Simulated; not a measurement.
**LaI2: response to strain**

Aim: deform LaI2 (zz strain of +2 %) and compute stress, forces and field gradients with LAPW, PAW and all-electron datasets made for the crystal.

Program: an electronic-structure code. Level of theory: DFT PBEsol, scalar-relativistic. These are calculated values, not measurements.

### Step 1. The starting structure

The structure is tetragonal, space group I4/mmm (No. 139). The conventional cell has a = 3.922 Å, b = 3.922 Å, c = 13.970 Å, α = 90.00°, β = 90.00°, γ = 90.00°. La (site symmetry 4/mmm) has 8 I at 3.35 Å in its first shell of neighbours. I (site symmetry 4mm) is surrounded by 4 La at 3.35 Å.

Structure file:

```xyz
3
Lattice="-1.9610 1.9610 6.9850 1.9610 -1.9610 6.9850 1.9610 1.9610 -6.9850" Properties=species:S:1:pos:R:3 pbc="T T T"
La    0.0000    0.0000    0.0000
I     0.0000    0.0000    5.0990
I     0.0000    0.0000    8.8709
```

Atoms are numbered in the order of the input: La1, I2, I3.

### Step 2. The deformed structure

Space group I4/mmm before, I4/mmm after.

### Step 3. Full-potential LAPW

Contents of input.yaml:

```yaml
crystal:
  lattice:
    - [-1.961, 1.961, 7.1247]
    - [1.961, -1.961, 7.1247]
    - [1.961, 1.961, -7.1247]
  atoms:
    - { symbol: La, position: [0.0, 0.0, 0.0] }
    - { symbol: I, position: [0.365, 0.365, 0.0] }
    - { symbol: I, position: [0.635, 0.635, 0.0] }
kpoints:
  mp_grid: { grid: [9, 9, 9] }
  band_path:
    path:
      - [0.0, 0.0, 0.0]
      - [0.0, 0.0, 0.5]
      - [0.25, 0.25, 0.25]
      - [0.0, 0.5, 0.0]
      - [0.0, 0.0, 0.0]
      - [0.5, 0.5, -0.5]
      - [0.2689392175, 0.7310607825, -0.2689392175]
      - [-0.2689392175, 0.2689392175, 0.2689392175]
      - [0.0, 0.0, 0.0]
    npoints: 5
scf:
  occupations: { method: fermi_dirac, width: 0.02 }
hamiltonian:
  xc: pbesol
  pseudopotentials: { kind: all_electron, lapw: { basis_error: 0.001 } }
output:
  forces: true
  stress: true
  eigenvalues: true
```

Launch:

```sh
$ dft run input.yaml --threads 1 --pin off --max-ram 4096MiB --backend cpu --events-out ev --progress --plain --runs-dir out
```

The program printed, cut to the lines that bear on the results:

```text
LAPW: plane waves up to 6.132 Å⁻¹, error target 1.0e-3 eV per atom; small_component_spin mean_spin; I in spheres of 1.676 Å, 25 of its electrons in bands, Dirac shells []; La in spheres of 1.699 Å, 29 of its electrons in bands, Dirac shells []
[...]
Pseudopotentials: kind: all_electron
Pseudopotential: La, LAPW, valence charge 29, Koelling and Harmon's equation, gaussian nucleus
Pseudopotential: I, LAPW, valence charge 25, Koelling and Harmon's equation, gaussian nucleus
Functional definition: PBEsol
[...]
Crystal: 3 atoms, lattice volume = 109.593 Å³
Basis set: ecut = 143.24552397665948 eV, 417 PW (Γ), FFT grids on a1+a3, a2+a3, a3, exchange–correlation at level 2
Bands: 48, of which v1, the nominal top of the filled ones, is band 40 counted from 1 (39 counted from 0)
Symmetry: 16 space group operations
Space group: I4/mmm (ITA 139), of the structure as read, at distance tolerance 4.8e-5 Å
k-points: 75 of 729
[...]
SCF iter   1: F=—  HF=-618146.781984 eV  |F-HF|=—  |Δ(HF+E_count)|=         —  Δρ=1.49e-2  dr2=1.95e0  ethr=2.46e-3  ⟨swp⟩=2.0  Hψ=22423  notcnv=0
[...]
the basis was enlarged: its passes take 425.8 KiB over the memory plan, 1 of 1 planned eigensolver slots
[...]
SCF iter   9: F=-618146.349413 eV  HF=-618146.349413 eV  |F-HF|=8.15e-10  |Δ(HF+E_count)|=   2.40e-8  Δρ=2.38e-6  dr2=2.68e-9  ethr=3.88e-11  ⟨swp⟩=2.9  Hψ=11266  notcnv=0
[...]
NSCF: frozen V_eff on 41 k-points
SCF converged after 9 iterations
Free energy (F): -618146.349413 eV
[...]
E sigma→0 (E₀):  -618146.348617 eV
Entropy (-TS):   -0.001593 eV (-0.531 meV/atom)
Fermi energy:    11.773690 eV
[...]
--- Forces (eV/Å), atoms counted from 1 ---
  atom   1  La     0.00000000     0.00000000     0.00000000
  atom   2  I      0.00000000    -0.00000000     0.35946471
  atom   3  I      0.00000000    -0.00000000    -0.35946471
[...]
--- Stress (GPa, compression-positive) ---
       -1.653195       0.000000       0.000000
        0.000000      -1.653195      -0.000000
        0.000000      -0.000000      -2.036023
  P = ⅓ Tr σ = -1.7808 GPa (-17.808 kbar)
--- Band table (eV; the first three rows and the last of 75) ---
[...]
```

Wall time 25 s (1 thread of Intel Xeon Platinum 8559C (Emerald Rapids), shared host); peak memory 0.57 GiB.

In short: pressure -1.78 GPa; no gap; largest force 0.359 eV/Å.

### Step 4. Frozen-core PAW

Contents of input.yaml:

```yaml
crystal:
  lattice:
    - [-1.961, 1.961, 7.1247]
    - [1.961, -1.961, 7.1247]
    - [1.961, 1.961, -7.1247]
  atoms:
    - { symbol: La, position: [0.0, 0.0, 0.0] }
    - { symbol: I, position: [0.365, 0.365, 0.0] }
    - { symbol: I, position: [0.635, 0.635, 0.0] }
kpoints:
  mp_grid: { grid: [9, 9, 9] }
scf:
  occupations: { method: fermi_dirac, width: 0.02 }
hamiltonian:
  xc: pbesol
  pseudopotentials: { kind: paw }
output:
  forces: true
  stress: true
  eigenvalues: true
  efg: { contact_densities: true }
  write_density: true
  write_potential: true
  elf: true
  volumetric_format: npy
```

Launch:

```sh
$ dft run input.yaml --threads 1 --pin off --max-ram 4096MiB --backend cpu --events-out ev --progress --plain --runs-dir out
```

The program printed:

```text
basis.fft_grid_basis auto: the FFT boxes are laid along the combinations [[1, -1, 0], [0, 1, 0], [1, 0, 1]] of the cell's own vectors, 5.547, 7.645 and 3.922 Å long. The dense box has 40×54×27 points. Along the cell's own vectors, as sized, it would have 54×54×54, 2.70 times as many. Of the 16 symmetry operations that the crystal satisfies within crystal.symmetry.tolerance (time reversal apart; of a slab, those that keep its plane) the dense box along the cell's own vectors carries 16, and the one as laid loses 14 of those. basis.fft_grid_basis: typed keeps the cell's own vectors: state it where this run's energies or levels are differenced outside the engine with another run's, or held beside a run that keeps those vectors. Those combinations have planes normal to reciprocal vector 3, as the cell's own vectors have. Each planar average written beside output.write_density, output.write_potential has a row for each plane of the box: 27. The volumetric files lie along those combinations, not along the cell's own vectors: a cube or XSF file states them, and fields.json those of NumPy files.
I, La: output.efg is read without spin–orbit coupling, which moves field gradients at and beside such atoms by some per cent and up to a factor of two; PAW files take it under magnetization.noncollinear and magnetization.spin_orbit
Engine: dft
Pseudopotentials: kind: paw
Pseudopotential: La, paw, valence charge 11, recommended cutoff 420 eV (normal)
Pseudopotential: I, paw, valence charge 17, recommended cutoff 420 eV (normal)
[... 1 set-up line as earlier in the session ...]
  exchange = pbesol_x
  correlation = pbesol_c
Crystal: 3 atoms, lattice volume = 109.593 Å³
Basis set: ecut = 420 eV, 2179 PW (Γ), FFT grids on a1−a2, a2, a1+a3, exchange–correlation on 80×108×54 points (8 copies of the dense FFT grid, shifted against one another)
Bands: 27, of which v1, the nominal top of the filled ones, is band 23 counted from 1 (22 counted from 0)
[... 2 set-up lines as earlier in the session ...]
k-points: 75 of 729
Non-local potential: La, projectors of the file, l = 0: 3, l = 1: 2, l = 2: 2, l = 3: 3
Non-local potential: I, projectors of the file, l = 0: 2, l = 1: 2, l = 2: 2, l = 3: 2
PAW form: soft (Blöchl's): semilocal exchange-correlation on the pseudo side does not see the compensation charge
PAW frozen core: La, regenerated for the run's functional, and the local potential with it (the file was generated under x = pbe(κ = 0.804, μ = 0.2195149727645171), c = pbe(β = 0.06672455060314922))
PAW frozen core: I, regenerated for the run's functional, and the local potential with it (the file was generated under x = pbe(κ = 0.804, μ = 0.2195149727645171), c = pbe(β = 0.06672455060314922))
PAW one-centre angular grid: La, 590 points (default); XC on 64 Gauss nodes
PAW one-centre angular grid: I, 590 points (default); XC on 64 Gauss nodes
Initial density: superposition of atomic densities (neutral atoms: chi_scale 0, normalization atom), corrected by the library's trained network
Initial wavefunctions: pseudopotential atomic-orbital guess
Functional: x = pbesol(κ = 0.804, μ = 0.12345679012345678), c = pbesol(β = 0.046)
SCF iter   1: F=—  HF=-21030.223018 eV  |F-HF|=—  |Δ(HF+E_count)|=         —  Δρ=4.22e-3  dr2=5.35e-2  ethr=1.77e-3  ⟨swp⟩=6.9  Hψ=8874  notcnv=0
preconditioner: auto → LDOS  [metal: Δε(μ)=0.045 eV  Ē_g=7.126 eV  σ=0.020 eV  W_gap=0.50  n_scr=24 (ndim 8)  ℏωp=14.6 eV  f_vac=0.049  D(μ)=1.20/eV (n_scr^D=2)  β→1.0]
SCF iter   2: F=—  HF=-21030.218413 eV  |F-HF|=—  |Δ(HF+E_count)|=   4.61e-3  Δρ=2.80e-3  dr2=3.08e-2  ethr=1.19e-4  ⟨swp⟩=3.9  Hψ=4297  notcnv=0  defer=15
SCF iter   3: F=—  HF=-21030.213801 eV  |F-HF|=—  |Δ(HF+E_count)|=   4.61e-3  Δρ=1.32e-3  dr2=6.10e-3  ethr=6.85e-5  ⟨swp⟩=4.8  Hψ=4796  notcnv=0  defer=15
SCF iter   4: F=—  HF=-21030.212730 eV  |F-HF|=—  |Δ(HF+E_count)|=   1.07e-3  Δρ=3.53e-4  dr2=3.75e-4  ethr=1.36e-5  ⟨swp⟩=3.1  Hψ=3941  notcnv=0  defer=15
SCF iter   5: F=—  HF=-21030.212669 eV  |F-HF|=—  |Δ(HF+E_count)|=   6.06e-5  Δρ=9.18e-5  dr2=1.50e-5  ethr=8.34e-7  ⟨swp⟩=2.1  Hψ=2839  notcnv=0  defer=15
SCF iter   6: F=—  HF=-21030.212667 eV  |F-HF|=—  |Δ(HF+E_count)|=   1.99e-6  Δρ=2.48e-5  dr2=7.06e-7  ethr=3.34e-8  ⟨swp⟩=2.1  Hψ=2922  notcnv=0  defer=15
SCF iter   7: F=-21030.212667 eV  HF=-21030.212667 eV  |F-HF|=1.23e-8  |Δ(HF+E_count)|=   3.10e-7  Δρ=4.86e-6  dr2=2.02e-8  ethr=2.22e-10  ⟨swp⟩=13.6  Hψ=17118  notcnv=0
SCF 1 converged in 7 iterations: F = -21030.212667 eV  dr2 = 2.02e-8
  Residual-converged pass: ⟨swp⟩=1.0  Hψ=2326  notcnv=0  max |occ|·‖R‖ = 7.0e-9 eV (tolerance 1.0e-8 eV)  dr2=2.02e-8  dr2_onsite=2.19e-9  max |Δocc| = 1.9e-10
SCF converged after 7 iterations
Free energy (F): -21030.212667 eV
Harris-Foulkes:  -21030.212667 eV  (|F-HF|=1.23e-8)
Internal energy: -21030.211077 eV  (E = F + TS)
E sigma→0 (E₀):  -21030.211872 eV
Entropy (-TS):   -0.001591 eV (-0.530 meV/atom)
Fermi energy:    9.569912 eV
--- Per-component energies (eV) ---
  E_band       = -762.689138
  E_kinetic    = 570.540338
  E_local      = -4220.836377  (includes V_loc(G=0)·N_el)
  E_nonlocal   = -80.196505
  E_hartree    = 2136.076952
  E_xc         = -392.761921
  E_vxc        = -404.280021  (∫ρ·V_xc dr)
  E_paw        = -14802.497656  (= ΣΔE_a)
  E_vpaw       = -900.076096  (= ΣTr[D̂ρ^β])
  E_aug_tail   = 0.000004  (compensation charges beyond the density's cutoff)
  E_ewald      = -4241.529705
  E_core_change = 0.993794  (= ΣΔE_core)
  E_smearing   = -0.001591  (= −TS)
  E_closure    = -0.000000  (closes the sum)
  Σ components = -21030.212667   (vs F -21030.212667, Δ=0.00e0)
--- Forces (eV/Å), atoms counted from 1 ---
  atom   1  La     0.00000000    -0.00000000     0.00000000
  atom   2  I      0.00000000     0.00000000     0.36182549
  atom   3  I      0.00000000    -0.00000000    -0.36182549
  max |Σ_I F_I| component: 1.58e-30 eV/Å
--- Stress (GPa, compression-positive) ---
       -1.670604       0.000000      -0.000000
        0.000000      -1.670604      -0.000000
        0.000000       0.000000      -2.054195
  P = ⅓ Tr σ = -1.7985 GPa (-17.985 kbar)
--- PAW observables at the nuclei: V_zz in 10²¹ V/m², potentials from the cell's mean, atoms counted from 1 ---
  atom   1  La V_zz =    +6.375412   η = 0.0000   by run symmetry: allowed
            electrostatic potential = -9873.075410 V   contact ρ = 2244005.888806 e/Å³
  atom   2  I  V_zz =    -2.090074   η = 0.0000   by run symmetry: allowed
            electrostatic potential = -8889.846852 V   contact ρ = 1601680.534809 e/Å³
  atom   3  I  V_zz =    -2.090074   η = 0.0000   by run symmetry: allowed
            electrostatic potential = -8889.846852 V   contact ρ = 1601680.534809 e/Å³
--- Band table (eV; the first three rows and the last of 75) ---
  k-point 0: bands = ["-36.4654", "-36.4653", "-36.4626", "-36.4625", "-36.4573", "-36.4573", "-36.4573", "-36.4573", "-36.4556", "-36.4543", "-23.9566", "-7.9627", "-7.3615", "-7.3615", "-4.7706", "-3.9318", "3.8448", "6.4605", "6.4605", "7.0433", "7.0433", "7.1022", "8.4517", "10.3501", "10.4413", "10.6513", "10.6513"]
  k-point 1: bands = ["-36.4655", "-36.4654", "-36.4622", "-36.4622", "-36.4574", "-36.4574", "-36.4573", "-36.4573", "-36.4555", "-36.4541", "-23.9469", "-7.9150", "-7.4804", "-7.4197", "-4.5901", "-3.9519", "4.0844", "6.0633", "6.3263", "6.4220", "6.6248", "6.9955", "9.0560", "10.4394", "10.4953", "10.6177", "10.6573"]
  k-point 2: bands = ["-36.4658", "-36.4657", "-36.4613", "-36.4613", "-36.4576", "-36.4575", "-36.4574", "-36.4573", "-36.4552", "-36.4538", "-23.9227", "-7.8056", "-7.6865", "-7.5632", "-4.2542", "-3.9579", "4.4822", "5.2885", "5.4436", "5.9995", "6.0305", "6.9263", "10.0161", "10.3111", "10.5856", "10.6279", "10.6851"]
  k-point 74: bands = ["-36.4654", "-36.4654", "-36.4624", "-36.4623", "-36.4576", "-36.4576", "-36.4571", "-36.4570", "-36.4556", "-36.4542", "-23.9517", "-7.9476", "-7.4609", "-7.3540", "-4.4555", "-4.1864", "4.8496", "5.5054", "6.2841", "6.5757", "6.7403", "6.7697", "8.7197", "10.2075", "10.4404", "10.6218", "10.6483"]
```

Run time: 11 s. Hardware: 1 thread of Intel Xeon Platinum 8559C (Emerald Rapids), shared host; peak memory 0.62 GiB.

Read from it: pressure -1.80 GPa; no gap; largest force 0.362 eV/Å; Vzz La1 6.38 (η = 0.00), I2 -2.09 (η = 0.00) (10²¹ V/m²).

The fields are shown in the conventional cell of this run's space group, carried over from its grid by interpolation.

Density in a lattice plane of the grid's cell (edges 3.92 and 14.25 Å, at 0.000 of the third edge), which holds La and I.

Values in e/Å³, 12 rows by 6 columns:
```
0.37 0.18 0.08 0.08 0.08 0.18
0.02 0.02 0.04 0.06 0.04 0.02
0.09 0.06 0.03 0.01 0.03 0.06
8.74 1.32 0.22 0.05 0.22 1.31
1.54 0.73 0.20 0.08 0.20 0.72
0.09 0.08 0.08 0.10 0.08 0.08
1.54 0.72 0.20 0.08 0.20 0.73
8.74 1.31 0.22 0.05 0.22 1.32
0.09 0.06 0.03 0.01 0.03 0.06
0.02 0.02 0.04 0.06 0.04 0.02
0.37 0.18 0.08 0.08 0.08 0.18
1.35 1.61 0.30 0.10 0.30 1.61
```
Columns run along the first of these edges and rows up along the second, over one cell in 6 and 12 even steps from the bottom left corner. Atoms in the plane (fractional): La at (0.00, 0.00), I at (0.00, 0.36), I at (0.00, 0.64).

ELF in the same plane.

Values, 12 rows by 6 columns:
```
0.66 0.25 0.08 0.14 0.08 0.25
0.02 0.03 0.06 0.07 0.06 0.03
0.63 0.38 0.04 0.01 0.04 0.38
0.30 0.61 0.67 0.06 0.67 0.61
0.53 0.64 0.60 0.14 0.60 0.64
0.11 0.11 0.16 0.27 0.16 0.11
0.53 0.64 0.60 0.14 0.60 0.64
0.30 0.61 0.67 0.06 0.67 0.61
0.63 0.38 0.04 0.01 0.04 0.38
0.02 0.03 0.06 0.07 0.06 0.03
0.66 0.25 0.08 0.14 0.08 0.25
0.03 0.80 0.48 0.28 0.48 0.80
```
Columns run along the first of these edges and rows up along the second, over one cell in 6 and 12 even steps from the bottom left corner. Atoms in the plane (fractional): La at (0.00, 0.00), I at (0.00, 0.36), I at (0.00, 0.64).

Both are smooth fields of the valence electrons: close to the nuclei they are not physical.

The highest ELF values outside the cores: 0.79 beside I, off the lines to its neighbours, 1.3 Å from I.

### Step 5. Datasets made for this crystal

Edit input.yaml of step 4 so:

```diff
@@ -15,3 +15,3 @@
   xc: pbesol
-  pseudopotentials: { kind: paw }
+  pseudopotentials: { kind: all_electron, datasets: crystal }
 output:
@@ -21,5 +21 @@
   efg: { contact_densities: true }
-  write_density: true
-  write_potential: true
-  elf: true
-  volumetric_format: npy
```

Launch:

```sh
$ dft run input.yaml --threads 1 --pin off --max-ram 4096MiB --backend cpu --events-out ev --progress --plain --runs-dir out
```

The program printed, cut to the lines that bear on the results:

```text
[...]
band count auto-derived: 26 (N_el = 25.0; filled up to band 13; 17 by the electrons, moments and atoms)
I, La: output.efg is read without spin–orbit coupling, which moves field gradients at and beside such atoms by some per cent and up to a factor of two; PAW files take it under magnetization.noncollinear and magnetization.spin_orbit
[...]
[... 1 set-up line as earlier in the session ...]
Pseudopotential: La, paw, valence charge 11, recommended cutoff 260 eV (normal), Koelling and Harmon's equation, gaussian nucleus
Pseudopotential: I, paw, valence charge 17, recommended cutoff 260 eV (normal), Koelling and Harmon's equation, gaussian nucleus
[... 1 set-up line as earlier in the session ...]
[...]
Crystal: 3 atoms, lattice volume = 109.593 Å³
Basis set: ecut = 260 eV, 1047 PW (Γ), FFT grids on a1+a3, a2+a3, a3, exchange–correlation on 48×48×90 points (8 copies of the dense FFT grid, shifted against one another)
[...]
  atom   3  I      0.00000000     0.00000000    -0.35938896
[...]
--- Stress (GPa, compression-positive) ---
       -1.655348       0.000000       0.000000
        0.000000      -1.655348       0.000000
        0.000000      -0.000000      -2.038321
  P = ⅓ Tr σ = -1.7830 GPa (-17.830 kbar)
  It holds what live shells' own plane waves past their cutoff add
--- PAW observables at the nuclei: V_zz in 10²¹ V/m², potentials from the cell's mean, atoms counted from 1 ---
  atom   1  La V_zz =    +6.592791   η = 0.0000   by run symmetry: allowed
            electrostatic potential = -9870.954279 V   contact ρ = 2243554.423357 e/Å³
  atom   2  I  V_zz =    -2.092563   η = 0.0000   by run symmetry: allowed
            electrostatic potential = -8887.834247 V   contact ρ = 1601474.625860 e/Å³
  atom   3  I  V_zz =    -2.092563   η = 0.0000   by run symmetry: allowed
            electrostatic potential = -8887.834247 V   contact ρ = 1601474.625860 e/Å³
--- Band table (eV; the first three rows and the last of 75) ---
[... band rows left out ...]
[...]
```

It took 17 s on 1 thread of Intel Xeon Platinum 8559C (Emerald Rapids), shared host; peak memory 0.96 GiB.

This run gives: pressure -1.78 GPa; no gap; largest force 0.359 eV/Å; Vzz La1 6.59 (η = 0.00), I2 -2.09 (η = 0.00) (10²¹ V/m²).

### Step 6. Side by side

Stress (GPa, compression positive):

| method | xx | yy | zz | yz | xz | xy |
| --- | --- | --- | --- | --- | --- | --- |
| LAPW | -1.65 | -1.65 | -2.04 | 0.00 | 0.00 | 0.00 |
| PAW | -1.67 | -1.67 | -2.05 | 0.00 | 0.00 | 0.00 |
| crystal datasets | -1.66 | -1.66 | -2.04 | 0.00 | 0.00 | 0.00 |

Forces (eV/Å):

| atom | LAPW x | LAPW y | LAPW z | PAW x | PAW y | PAW z | crystal datasets x | crystal datasets y | crystal datasets z |
| --- | --- | --- | --- | --- | --- | --- | --- | --- | --- |
| La1 | 0.000 | 0.000 | 0.000 | 0.000 | 0.000 | 0.000 | 0.000 | 0.000 | 0.000 |
| I2 | 0.000 | 0.000 | 0.359 | 0.000 | 0.000 | 0.362 | 0.000 | 0.000 | 0.359 |
| I3 | 0.000 | 0.000 | -0.359 | 0.000 | 0.000 | -0.362 | 0.000 | 0.000 | -0.359 |

| method | pressure (GPa) | largest force (eV/Å) | Vzz La1 (10²¹ V/m²) | Vzz I2 (10²¹ V/m²) | SCF cycles, by the record's count |
| --- | --- | --- | --- | --- | --- |
| LAPW | -1.78 | 0.359 | – | – | 9 |
| PAW | -1.80 | 0.362 | 6.38 | -2.09 | 7 |
| crystal datasets | -1.78 | 0.359 | 6.59 | -2.09 | 9 |

### Step 7. Results

```
                                 quantity                                              value
                                 pressure  LAPW -1.78, PAW -1.80, crystal datasets -1.78 GPa
largest shear or deviatoric stress (LAPW)                                           0.26 GPa
```

In words: The largest part of the stress beyond the pressure is 0.26 GPa in size, in the zz component; the atoms are carried along and not relaxed. No run of the undeformed cell stands beside it, so pressure and stress hold what the given cell had before the change, as far as its symmetry allows. PAW: stress within 0.02 GPa of LAPW, forces within 3 meV/Å. Crystal datasets: stress within 0.01 GPa of LAPW, forces within 1 meV/Å. Spin-orbit coupling is left out, though the cell holds La; in elements this heavy it can shift bands and gaps by tenths of an eV.
